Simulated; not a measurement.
The system is InAg.

```
In Ag
1.0
     3.46479    0.00000    0.00000
     0.00000    3.46479    0.00000
     0.00000    0.00000    3.46479
In Ag
1 1
Direct
  0.50000 0.50000 0.50000
  0.00000 0.00000 0.00000
```

The cell comes from a database or a generator and needn't be the stable form of this composition.

Below is the output of the program for this cell. Logs are shortened: lines on timing, memory, paths and dates and some standing lists are left out, and cuts for length are marked.

```text
Warning: RAYON_NUM_THREADS=1 ignored (pool sized by the plan → 1); use --threads N
The last accepted step is kept in <dir> (removed where the run ends without a failure and the disk answers)
LAPW: plane waves up to 7.869 Å⁻¹, error target 1.0e-3 eV per atom; small_component_spin mean_spin; Ag in spheres of 1.456 Å, 19 of its electrons in bands, Dirac shells []; In in spheres of 1.454 Å, 21 of its electrons in bands, Dirac shells [] (how accurate: hamiltonian.pseudopotentials.lapw.basis_error, Limitations)
Engine: dft, x86_64-unknown-linux-gnu
Pseudopotentials: kind: all_electron
Pseudopotential: In, LAPW, valence charge 21, lapw/all_electron/scalar/gaussian/In, Koelling and Harmon's equation, gaussian nucleus
Pseudopotential: Ag, LAPW, valence charge 19, lapw/all_electron/scalar/gaussian/Ag, Koelling and Harmon's equation, gaussian nucleus
Functional definition: PBEsol
  exchange = pbesol_x
  correlation = pbesol_c
Crystal: 2 atoms, lattice volume = 41.594 Å³
Basis set: ecut = 235.93658093759973 eV, 341 PW (Γ), exchange–correlation at level 2
Bands: 24, of which v1, the nominal top of the filled ones, is band 20 counted from 1 (19 counted from 0)
Symmetry: 48 space group operations
Space group: Pm-3m (ITA 221), of the structure as read, at distance tolerance 3.5e-5 Å
k-points: 35 of 512
Non-local potential: In, projectors of the file, none
Non-local potential: Ag, projectors of the file, none
Initial density: superposition of atomic densities (chi_scale 0.1, normalization cell, long waves kept (reshape's long-wave potential 0.00 eV rms))
Initial wavefunctions: plane waves of lowest kinetic energy (no species holds an atomic orbital)
Functional: x = pbesol(κ = 0.804, μ = 0.12345679012345678), c = pbesol(β = 0.046)
iter 1 solved again at ethr=4.61e-4 eV; its pass at ethr=1.00e-1 eV (dr2=1.84e-1 eV) is discarded
SCF iter   1: F=—  HF=-304561.903091 eV  |F-HF|=—  |Δ(HF+E_count)|=         —  Δρ=2.05e-2  dr2=1.85e-1  ethr=4.61e-4  ⟨swp⟩=2.9  Hψ=5505  notcnv=0
preconditioner: auto → Resta (q_TF=auto, 2.711 Å⁻¹)  ε∞=5.5  [insulator: Δε(μ)=0.314 eV  Ē_g=13.232 eV  σ=0.050 eV  W_gap=0.72  n_scr=18 (ndim 8)  ℏωp=28.2 eV  f_vac=0.000  D(μ)=0.62/eV (n_scr^D=0)  ε∞_Penn≈5.5]
SCF iter   2: F=—  HF=-304561.647863 eV  |F-HF|=—  |Δ(HF+E_count)|=   2.55e-1  Δρ=7.04e-3  dr2=3.95e-2  ethr=4.61e-4  ⟨swp⟩=3.0  Hψ=2779  notcnv=0
preconditioner: auto → Kerker (q_TF=auto, 2.711 Å⁻¹)  [metal: Δε(μ)=0.104 eV  Ē_g=13.833 eV  σ=0.050 eV  W_gap=0.47  n_scr=18 (ndim 8)  ℏωp=28.2 eV  f_vac=0.000  D(μ)=0.49/eV (n_scr^D=0)]
SCF iter   3: F=—  HF=-304561.488111 eV  |F-HF|=—  |Δ(HF+E_count)|=   1.60e-1  Δρ=5.87e-3  dr2=1.41e-2  ethr=9.89e-5  ⟨swp⟩=3.0  Hψ=2693  notcnv=0
[... 57 lines left out ...]
relax step   5: F+E_penalty+E_count = -304561.46323016 eV  Δ(F+E_penalty+E_count) = -8.208e-7 eV  max|allowed force component| = 5.259e-31 eV/Å  Δτ_max = 0.0000 Å  P = +4.980 GPa  Ω = 37.790 Å³  stress off target by 2.04e-2 GPa  SCF on the basis re-selected at this cell (its energy is not comparable with the rows above)  (2 SCF iters)
basis re-selected at this cell: Δ(F+E_penalty+E_count) = -8.208e-7 eV, ΔP = -0.000 GPa vs the last step (what re-selecting the basis moved, after the strain that the cell walked since its last selection, with what the two solves' SCF thresholds leave and, on support functions, any second-order correction that the steps lacked; it is no measure of the basis error at this ecutwfc). This SCF's stress stands 2.04e-2 GPa from its target on what of the cell is left free (relax.cell.stress_tol is 5.00e-2 GPa) and its largest allowed force component is 5.26e-31 eV/Å (relax.f_tol is 5.00e-3 eV/Å): within both
SCF converged after 2 iterations
Free energy (F): -304561.463230 eV
Harris-Foulkes:  -304561.463230 eV  (|F-HF|=1.51e-8)
Internal energy: -304561.458229 eV  (E = F + TS)
E sigma→0 (E₀):  -304561.460730 eV
Entropy (-TS):   -0.005001 eV (-2.500 meV/atom)
Fermi energy:    18.706708 eV
--- Per-component energies (eV) ---
  E_band       = -673.450901
  E_kinetic    = 319065.433163
  E_xc         = -8278.278484
  E_electrostatic = -615348.612909  (all electrons and nuclei)
  E_smearing   = -0.005001  (= −TS)
  E_closure    = 0.000000  (closes the sum)
  E_atoms      = -304555.304959  (free atoms, spherical and without spin; not in F)
  Σ components = -304561.463230   (vs F -304561.463230, Δ=0.00e0)
  Basis errors (estimates in eV, not in F): energy 3.0e-4 per atom: plane waves 2.8e-4 (1.5e-4 summed), levels above the bands 4.3e-24, relativity 1.8e-8, radial functions 1.5e-5, core shells 9.5e-7; eigenvalues (radial functions only) 8.2e-7; not estimated: angular momenta, meshes, grids; target (lapw.basis_error) 1.0e-3; muffin-tin radii Ag 1.410 Å, In 1.409 Å
--- Forces (eV/Å), atoms counted from 1 ---
  atom   1  In    -0.00000000    -0.00000000     0.00000000
  atom   2  Ag    -0.00000000     0.00000000     0.00000000
  max |Σ_I F_I| component: 6.57e-31 eV/Å
--- Stress (GPa, compression-positive) ---
        4.979557      -0.000000       0.000000
       -0.000000       4.979557       0.000000
        0.000000       0.000000       4.979557
  P = ⅓ Tr σ = 4.9796 GPa (49.796 kbar)
--- Relaxed structure (4 steps of the walk, 4 accepted, 1 SCFs on fresh bases) ---
  F+E_penalty+E_count = -304561.46323016 eV   max|allowed force component| = 5.259e-31 eV/Å   (the final SCF, on the basis selected at the relaxed cell)
  cell:  # Å, volume = 37.7903 Å³
    - [3.3557786559178853, 4.147771000021468e-34, -2.5358077601098604e-33]
    - [4.147771000021468e-34, 3.3557786559178853, 0.0]
    - [-2.279017100858229e-33, 0.0, 3.3557786559178853]
  atoms:
    - { symbol: In, position: [0.5, 0.5, 0.5] }
    - { symbol: Ag, position: [-2.871932178974738e-34, -1.33174274428274e-35, -1.852859470306248e-35] }
```

Q: Write the input and the command behind it.

A: Relaxation of cell and atoms with PBEsol, no spin polarisation. The files as run (others can give the same):

input.yaml
```yaml
crystal:
  lattice:
    - [3.46478866, 0.0, 0.0]
    - [0.0, 3.46478866, 0.0]
    - [0.0, 0.0, 3.46478866]
  atoms:
    - { symbol: In, position: [0.5, 0.5, 0.5] }
    - { symbol: Ag, position: [0.0, 0.0, 0.0] }
kpoints:
  mp_grid: { grid: [8, 8, 8] }
scf:
  occupations: { method: fermi_dirac, width: 0.05 }
hamiltonian:
  xc: pbesol
  pseudopotentials: { kind: all_electron, lapw: { basis_error: 0.001 } }
output:
  forces: true
  stress: true
relax:
  f_tol: 0.005
  max_steps: 60
  cell: { p_target: 5 }
```

Potentials or basis: all-electron LAPW, scalar-relativistic.
Launch:
```sh
$ dft run input.yaml --threads 1 --pin off --max-ram 3072MiB --backend cpu --events-out ev --progress --plain --runs-dir out
```

Cost: the PBEsol cell relaxation behind this (2 atoms in its input) took 65 s of wall time on one thread of Intel Xeon at 2.5 GHz (Skylake/Cascade Lake), with a peak memory of 0.35 GiB. The host was shared with other jobs. The program was a development build.
